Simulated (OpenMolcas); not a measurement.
# Au⁵⁺ among point charges: CASSCF and CASPT2 levels and susceptibility

Aim: the splitting of the states of Au⁵⁺ in the field of 5 point charges, its lowest levels with spin-orbit coupling and its magnetic susceptibility.

Method: state-averaged CASSCF and CASPT2, spin-orbit coupling by RASSI with atomic mean-field integrals. Code: OpenMolcas 26.06.

### 1 The atom as given

* Species: Au⁵⁺ (gold, Z = 79, 74 electrons)
* Basis: ANO-RCC-VTZP [8s7p5d3f1g], 84 functions
* Scalar Hamiltonian: DKH2, point nucleus
* Inactive shells: 1s 2s 2p 3s 3p 3d 4s 4p 4d 4f 5s 5p
* Active space: 6 electrons in 5 orbitals (5d)
* Some configurations of this space: 5d⁶
* Orbitals: optimised for each spin and parity, averaged over all roots

The outer shells:

5d6
```
5d [↑↓][↑ ][↑ ][↑ ][↑ ]
```

The ion sits among 5 point charges of -1.3 e arranged as a square pyramid (C4v), 1.86 Å from the ion, with the axial distance 1.674 Å.

The work runs as a chain of OpenMolcas steps in one folder; each step below is one input file. Labels, J, g values, rates, χT and fits are worked out afterwards by a script from the matrices that RASSI stores.

### 2 GATEWAY and SEWARD: basis and integrals

a.inp

```
&GATEWAY
Coord
1

Au 0.0 0.0 0.0
Basis=ANO-RCC-VTZP
Group=NoSym
NoMove
AngMom=0.0 0.0 0.0
AMFI
XField
5 Angstrom 0
1.860000 0.000000 0.000000 -1.300000
0.000000 1.860000 0.000000 -1.300000
-1.860000 0.000000 0.000000 -1.300000
0.000000 -1.860000 0.000000 -1.300000
0.000000 0.000000 1.674000 -1.300000
&SEWARD
```

The run is started by

```bash
$ OMP_NUM_THREADS=1 MOLCAS_MEM=1689 MOLCAS_PROJECT=a pymolcas a.inp > a.log
```

Log:

```text
Basis set label: AU.ANO-RCC...8S7P5D3F1G.

      Electronic valence basis set:
      ------------------
      Associated Effective Charge  79.000000 au
      Associated Actual Charge     79.000000 au
      Nuclear Model: Point charge

      Shell  nPrim  nBasis  Cartesian Spherical Contaminant
         s      24       8        X
         p      21       7        X
         d      15       5                 X
         f      11       3                 X
         g       4       1                 X
                  Relativistic Douglas-Kroll-Hess integrals:
                    - DKH order of Hamiltonian: 2
                    - DKH order of Properties : 0
                  Atomic mean-field integrals
```

### 3 CASSCF: quintets, 5 roots

a.inp

```
&RASSCF
FileOrb=start.orb
Symmetry=1
Spin=5
nActEl=6 0 0
Inactive=34
Ras2=5
CIRoot=5 5 1
SDav=5
CIMx=300
Iter=120 100
PrWF=0.3
OrbListing=Nothing
MaxOrb=0
>>> COPY $Project.JobIph JOB001
```

start.orb holds the contracted functions of the basis, ordered by shell, or the orbitals of the step before.

Log, cut to the lines that bear on the results:

```text
[...]
      Number of active orbitals                  5
[...]
      Spin quantum number                      2.0
[...]
      Active orbitals                            5
[...]
      Number of CSFs                             5
      Number of root(s) required                 5
[...]
      Convergence after  9 iterations
[...]
      Natural orbitals and occupation numbers for root  1
      sym 1:   1.000000   1.000000   1.000000   2.000000   1.000000
      Natural orbitals and occupation numbers for root  2
      sym 1:   1.000000   2.000000   1.000000   1.000000   1.000000
      Natural orbitals and occupation numbers for root  3
      sym 1:   2.000000   1.000000   1.000000   1.000000   1.000000
::    RASSCF root number  1 Total energy: -18997.17130244
::    RASSCF root number  2 Total energy: -18997.17130244
::    RASSCF root number  3 Total energy: -18997.15753027
::    RASSCF root number  4 Total energy: -18997.15720567
::    RASSCF root number  5 Total energy: -18997.13033487
```

### 4 CASSCF: triplets, 45 roots

a.inp

```
&RASSCF
FileOrb=start.orb
Symmetry=1
Spin=3
nActEl=6 0 0
Inactive=34
Ras2=5
CIRoot=45 45 1
SDav=45
CIMx=300
Iter=120 100
PrWF=0.3
OrbListing=Nothing
MaxOrb=0
>>> COPY $Project.JobIph JOB002
```

Log, cut to the lines that bear on the results:

```text
[...]
      Number of active orbitals                  5
[...]
      Spin quantum number                      1.0
[...]
      Active orbitals                            5
[...]
      Number of CSFs                            45
      Number of root(s) required                45
[...]
      Convergence after  7 iterations
[...]
      Natural orbitals and occupation numbers for root  1
      sym 1:   1.883795   1.876901   0.973898   1.087144   0.178261
      Natural orbitals and occupation numbers for root  2
      sym 1:   1.883795   1.876901   0.178261   0.973898   1.087144
      Natural orbitals and occupation numbers for root  3
      sym 1:   1.757641   1.194004   0.290302   1.757641   1.000413
::    RASSCF root number  1 Total energy: -18997.09263723
::    RASSCF root number  2 Total energy: -18997.09263723
::    RASSCF root number  3 Total energy: -18997.08669530
[...]
::    RASSCF root number 27 Total energy: -18997.02451875
::    RASSCF root number 28 Total energy: -18997.02019072
::    RASSCF root number 29 Total energy: -18997.01961668
::    RASSCF root number 30 Total energy: -18997.01961668
```

### 5 Reference wave functions, singlets, 50 roots

a.inp

```
&RASSCF
FileOrb=start.orb
Symmetry=1
Spin=1
nActEl=6 0 0
Inactive=34
Ras2=5
CIRoot=50 50 1
SDav=50
CIMx=300
Iter=120 100
PrWF=0.3
OrbListing=Nothing
MaxOrb=0
>>> COPY $Project.JobIph JOB003
```

The run is started by

```bash
$ OMP_NUM_THREADS=1 MOLCAS_MEM=1689 MOLCAS_PROJECT=a pymolcas a.inp > a.log
```

Log, cut to the lines that bear on the results:

```text
[...]
      Number of active orbitals                  5
[...]
      Spin quantum number                      0.0
[...]
      Active orbitals                            5
[...]
      Number of CSFs                            50
      Number of root(s) required                50
[...]
      Convergence after  7 iterations
[...]
      Natural orbitals and occupation numbers for root  1
      sym 1:   1.919106   1.909182   0.158861   1.919106   0.093746
      Natural orbitals and occupation numbers for root  2
      sym 1:   1.066210   1.902843   0.967273   1.911185   0.152490
      Natural orbitals and occupation numbers for root  3
      sym 1:   1.902843   1.911185   0.967273   1.066210   0.152490
::    RASSCF root number  1 Total energy: -18997.05926739
::    RASSCF root number  2 Total energy: -18997.04587437
::    RASSCF root number  3 Total energy: -18997.04587437
[...]
::    RASSCF root number 27 Total energy: -18996.97374497
::    RASSCF root number 28 Total energy: -18996.95692070
::    RASSCF root number 29 Total energy: -18996.95564980
::    RASSCF root number 30 Total energy: -18996.95564980
```

### 6 RASSI: spin-orbit coupling between the states

a.inp

```
&RASSI
NrOfJobIphs=3 5 45 50
1 2 3 4 5
1 2 3 4 5 6 7 8 9 10 11 12 13 14 15 16 17 18 19 20 21 22 23 24 25 26 27
28 29 30 31 32 33 34 35 36 37 38 39 40 41 42 43 44 45
1 2 3 4 5 6 7 8 9 10 11 12 13 14 15 16 17 18 19 20 21 22 23 24 25 26 27
28 29 30 31 32 33 34 35 36 37 38 39 40 41 42 43 44 45 46 47 48 49 50
IphNames
JOB001
JOB002
JOB003
EJob
SpinOrbit
DIPRint=1.0
SOCoupling=1000.0
Subsets=2
Property=9
'ANGMOM' 1 'ANGMOM' 2 'ANGMOM' 3 'MLTPL  1' 1 'MLTPL  1' 2 'MLTPL  1' 3
'AMFI' 1 'AMFI' 2 'AMFI' 3
SOProperty=3
'ANGMOM' 1 'ANGMOM' 2 'ANGMOM' 3
```

The run is started by

```bash
$ OMP_NUM_THREADS=1 MOLCAS_MEM=1689 MOLCAS_PROJECT=a pymolcas a.inp > a.log
```

Log:

```text
SPIN-FREE ENERGIES:
  (Shifted by EMIN (a.u.) =     -18997.1713024395)

 SF State       Relative EMIN(au)   Rel lowest level(eV)    D:o, cm**(-1)      L_eff

     1             0.0000000000        0.0000000000              0.0000         2.0
     2             0.0000000000        0.0000000000              0.0000         2.0
     3             0.0137721657        0.3747597207           3022.6410         2.0
     4             0.0140967718        0.3835927023           3093.8838         2.0
     5             0.0409675647        1.1147842265           8991.3412         2.0
     6             0.0786652132        2.1405895005          17265.0187         4.2
     7             0.0786652132        2.1405895005          17265.0187         4.2
     8             0.0846071402        2.3022775717          18569.1209         4.2
     9             0.0892327925        2.4281479825          19584.3342         4.2
    10             0.0946846546        2.5765007081          20780.8797         4.3
    11             0.0964690094        2.6250554745          21172.5003         4.7
    12             0.0964690094        2.6250554745          21172.5003         4.7
    13             0.0999217083        2.7190081981          21930.2801         4.5
    14             0.0999217083        2.7190081981          21930.2801         4.5
    15             0.1057498248        2.8775993272          23209.4038         4.5
    16             0.1102126821        2.9990398619          24188.8878         3.0
    17             0.1102126821        2.9990398619          24188.8878         3.0
    18             0.1103919624        3.0039183271          24228.2353         4.9
    51             0.1120350538        3.0486291214          24588.8521         5.0
    19             0.1139055622        3.0995282490          24999.3813         4.4
    20             0.1201878504        3.2704780186          26378.1842         3.0
    22             0.1221388842        3.3235683542          26806.3866         3.7
    21             0.1221388842        3.3235683542          26806.3866         3.7
    23             0.1231261476        3.3504331587          27023.0659         3.4
    25             0.1245863701        3.3901678387          27343.5477         3.9
    24             0.1245863701        3.3901678387          27343.5477         3.9
    52             0.1254280719        3.4130717113          27528.2798         5.3
    53             0.1254280719        3.4130717113          27528.2798         5.3
    26             0.1291640745        3.5147335211          28348.2376         3.3
    27             0.1291640745        3.5147335211          28348.2376         3.3
    28             0.1309635740        3.5637003954          28743.1821         4.0
    54             0.1313018695        3.5729058869          28817.4294         5.5
    29             0.1325688985        3.6073835003          29095.5101         3.4
    30             0.1397257061        3.8021301570          30666.2478         4.3
    55             0.1413150435        3.8453782313          31015.0671         5.0
    31             0.1427664847        3.8848739588          31333.6216         3.8
    56             0.1428147505        3.8861873385          31344.2147         5.8
    57             0.1428147505        3.8861873385          31344.2147         5.8
    58             0.1428281270        3.8865513297          31347.1505         5.8
    59             0.1458356488        3.9683901690          32007.2253         4.9
Eigenvalues of complex Hamiltonian:
   -----------------------------------
  (Shifted by EMIN (a.u.) =     -18997.1713024395)

 SO State       Relative EMIN(au)   Rel lowest level(eV)    D:o, cm**(-1)     J-value

     1            -0.0539105392        0.0000000000              0.0000         4.0
     2            -0.0533785813        0.0144753108            116.7513         3.8
     3            -0.0533785813        0.0144753108            116.7513         3.8
     4            -0.0533042762        0.0164972561            133.0593         3.4
     5            -0.0516263470        0.0621560343            501.3222         3.5
     6            -0.0477014262        0.1689585721           1362.7428         2.8
     7            -0.0477014262        0.1689585721           1362.7428         2.8
     8            -0.0375772996        0.4444500895           3584.7317         1.6
     9            -0.0363372476        0.4781936239           3856.8917         1.6
    10            -0.0174502936        0.9921338236           8002.0989         2.2
    11            -0.0174502936        0.9921338236           8002.0989         2.2
    12            -0.0170344223        1.0034502579           8093.3721         1.3
    13            -0.0120631450        1.1387256069           9184.4414         2.9
    14            -0.0105214004        1.1806786145           9522.8152         1.6
    15            -0.0058920344        1.3066500802          10538.8436         2.1
    16            -0.0058920344        1.3066500803          10538.8436         2.1
    17            -0.0050951763        1.3283336947          10713.7338         1.8
    18            -0.0011302234        1.4362255597          11583.9404         2.4
    19             0.0048313921        1.5984493798          12892.3637         1.7
    20             0.0048313921        1.5984493798          12892.3637         1.7
    21             0.0156402911        1.8925745049          15264.6428         2.3
    22             0.0202095827        2.0169112641          16267.4864         1.5
    23             0.0202095827        2.0169112641          16267.4864         1.5
    24             0.0231783178        2.0976946615          16919.0485         1.5
    25             0.0300474546        2.2846133965          18426.6497         3.4
    26             0.0305639048        2.2986667226          18539.9974         1.4
    27             0.0329506531        2.3636134528          19063.8282         3.8
    28             0.0329506531        2.3636134529          19063.8282         3.8
    29             0.0345538624        2.4072389989          19415.6919         3.6
    30             0.0466974366        2.7376824883          22080.8984         1.8
    31             0.0474968063        2.7594344447          22256.3398         2.5
    32             0.0512828567        2.8624581249          23087.2818         3.3
    33             0.0553974579        2.9744221285          23990.3324         3.4
    34             0.0553974579        2.9744221284          23990.3324         3.4
    35             0.0572141877        3.0238578640          24389.0585         2.6
    36             0.0595479890        3.0873638323          24901.2686         2.8
    37             0.0629517652        3.1799853022          25648.3112         3.4
    38             0.0629517652        3.1799853023          25648.3112         3.4
    39             0.0654682676        3.2484628199          26200.6196         4.6
    40             0.0654682676        3.2484628199          26200.6196         4.6
    41             0.0660494073        3.2642764383          26328.1650         4.6
Weights of the five most important spin-orbit-free states for each spin-orbit state.

 SO State  Total energy (au)           Spin-free states, spin, and weights
 -------------------------------------------------------------------------------------------------------
    1        -0.053911       4 2.0  0.3099    1 2.0  0.2103    2 2.0  0.2103    9 1.0  0.0564   10 1.0  0.0334
    2        -0.053379       2 2.0  0.4214    4 2.0  0.2609    1 2.0  0.0466   14 1.0  0.0386    6 1.0  0.0287
    3        -0.053379       1 2.0  0.4214    4 2.0  0.2609    2 2.0  0.0466   13 1.0  0.0386    7 1.0  0.0287
    4        -0.053304       2 2.0  0.2937    1 2.0  0.2937    4 2.0  0.1040    5 2.0  0.0462    8 1.0  0.0386
    5        -0.051626       2 2.0  0.2979    1 2.0  0.2979    4 2.0  0.1117    3 2.0  0.1001   23 1.0  0.0642
    6        -0.047701       1 2.0  0.3194    2 2.0  0.2780    3 2.0  0.1611    5 2.0  0.0592   23 1.0  0.0465
    7        -0.047701       2 2.0  0.3194    1 2.0  0.2780    3 2.0  0.1611    5 2.0  0.0592   23 1.0  0.0465
    8        -0.037577       3 2.0  0.5414    5 2.0  0.1910   21 1.0  0.0276   22 1.0  0.0276    6 1.0  0.0230
    9        -0.036337       3 2.0  0.5312    5 2.0  0.2267   21 1.0  0.0317   22 1.0  0.0317   11 1.0  0.0207
   10        -0.017450       2 2.0  0.3266    1 2.0  0.3256   20 1.0  0.0596    9 1.0  0.0583   40 1.0  0.0315
   11        -0.017450       1 2.0  0.3266    2 2.0  0.3256   20 1.0  0.0596    9 1.0  0.0583   40 1.0  0.0315
   12        -0.017034       3 2.0  0.2446    4 2.0  0.1840   16 1.0  0.0933   17 1.0  0.0933    6 1.0  0.0556
```

These steps: 27 s of run time, 1 thread, shared host.

States without spin-orbit coupling:

```
  state  degeneracy  E (cm-1)  free-ion L (%)
quintet           2         0         D (100)
quintet           1      3023         D (100)
quintet           1      3094         D (100)
quintet           1      8991         D (100)
triplet           2     17265          H (61)
triplet           1     18569          H (42)
triplet           1     19584          H (61)
triplet           1     20781          H (61)
triplet           2     21173          H (82)
triplet           2     21930          H (65)
triplet           1     23209          H (56)
triplet           2     24189          G (37)
triplet           1     24228          H (95)
singlet           1     24589          G (48)
triplet           1     24999          H (56)
triplet           1     26378          P (55)
triplet           2     26806          F (46)
triplet           1     27023          F (72)
triplet           2     27344          H (38)
singlet           2     27528          I (64)
triplet           2     28348          F (57)
triplet           1     28743         G (100)
singlet           1     28817          I (71)
triplet           1     29096          F (67)
```

With spin-orbit coupling:

| E (cm-1) | Degeneracy | 2S+1 | g |
| --- | --- | --- | --- |
| 0.0 | 1 | 5 |  |
| 116.8 | 2 | 5 | 0.00 0.00 2.64 |
| 133.1 | 1 | 5 |  |
| 501.3 | 1 | 5 |  |
| 1363 | 2 | 5 | 0.00 0.00 8.85 |
| 3585 | 1 | 5 |  |
| 3857 | 1 | 5 |  |
| 8002 | 2 | 5 | 0.00 0.00 4.17 |
| 8093 | 1 | 5 |  |
| 9184 | 1 | 5 |  |
| 9523 | 1 | 5 |  |
| 10539 | 2 | 5 | 0.00 0.00 3.80 |
| 10714 | 1 | 5 |  |
| 11584 | 1 | 5 |  |
| 12892 | 2 | 5 | 0.00 0.00 0.32 |
| 15265 | 1 | 5 |  |
| 16267 | 2 | 5 | 0.00 0.00 0.10 |
| 16919 | 1 | 5 |  |
| 18427 | 1 | 3 |  |
| 18540 | 1 | 5 |  |
| 19064 | 2 | 3 | 0.00 0.00 0.77 |
| 19416 | 1 | 3 |  |
| 22081 | 1 | 3 |  |
| 22256 | 1 | 3 |  |

The table of states holds 24 of 76 computed; the rest, higher up, is left out. Principal g values are given for doublets only; a zero marks a field direction without first-order Zeeman splitting.

Powder χT (cm³ K/mol): 0.12 at 2 K, 0.29 at 5 K, 0.58 at 10 K, 1.16 at 20 K, 2.72 at 50 K, 3.84 at 100 K, 4.16 at 150 K, 4.31 at 200 K, 4.40 at 250 K, 4.46 at 300 K.

[end of part 1 of 2]

Of two timed runs behind this, the shorter needed 27 s of wall time and the longer 58 s, on one thread (processor not recorded).
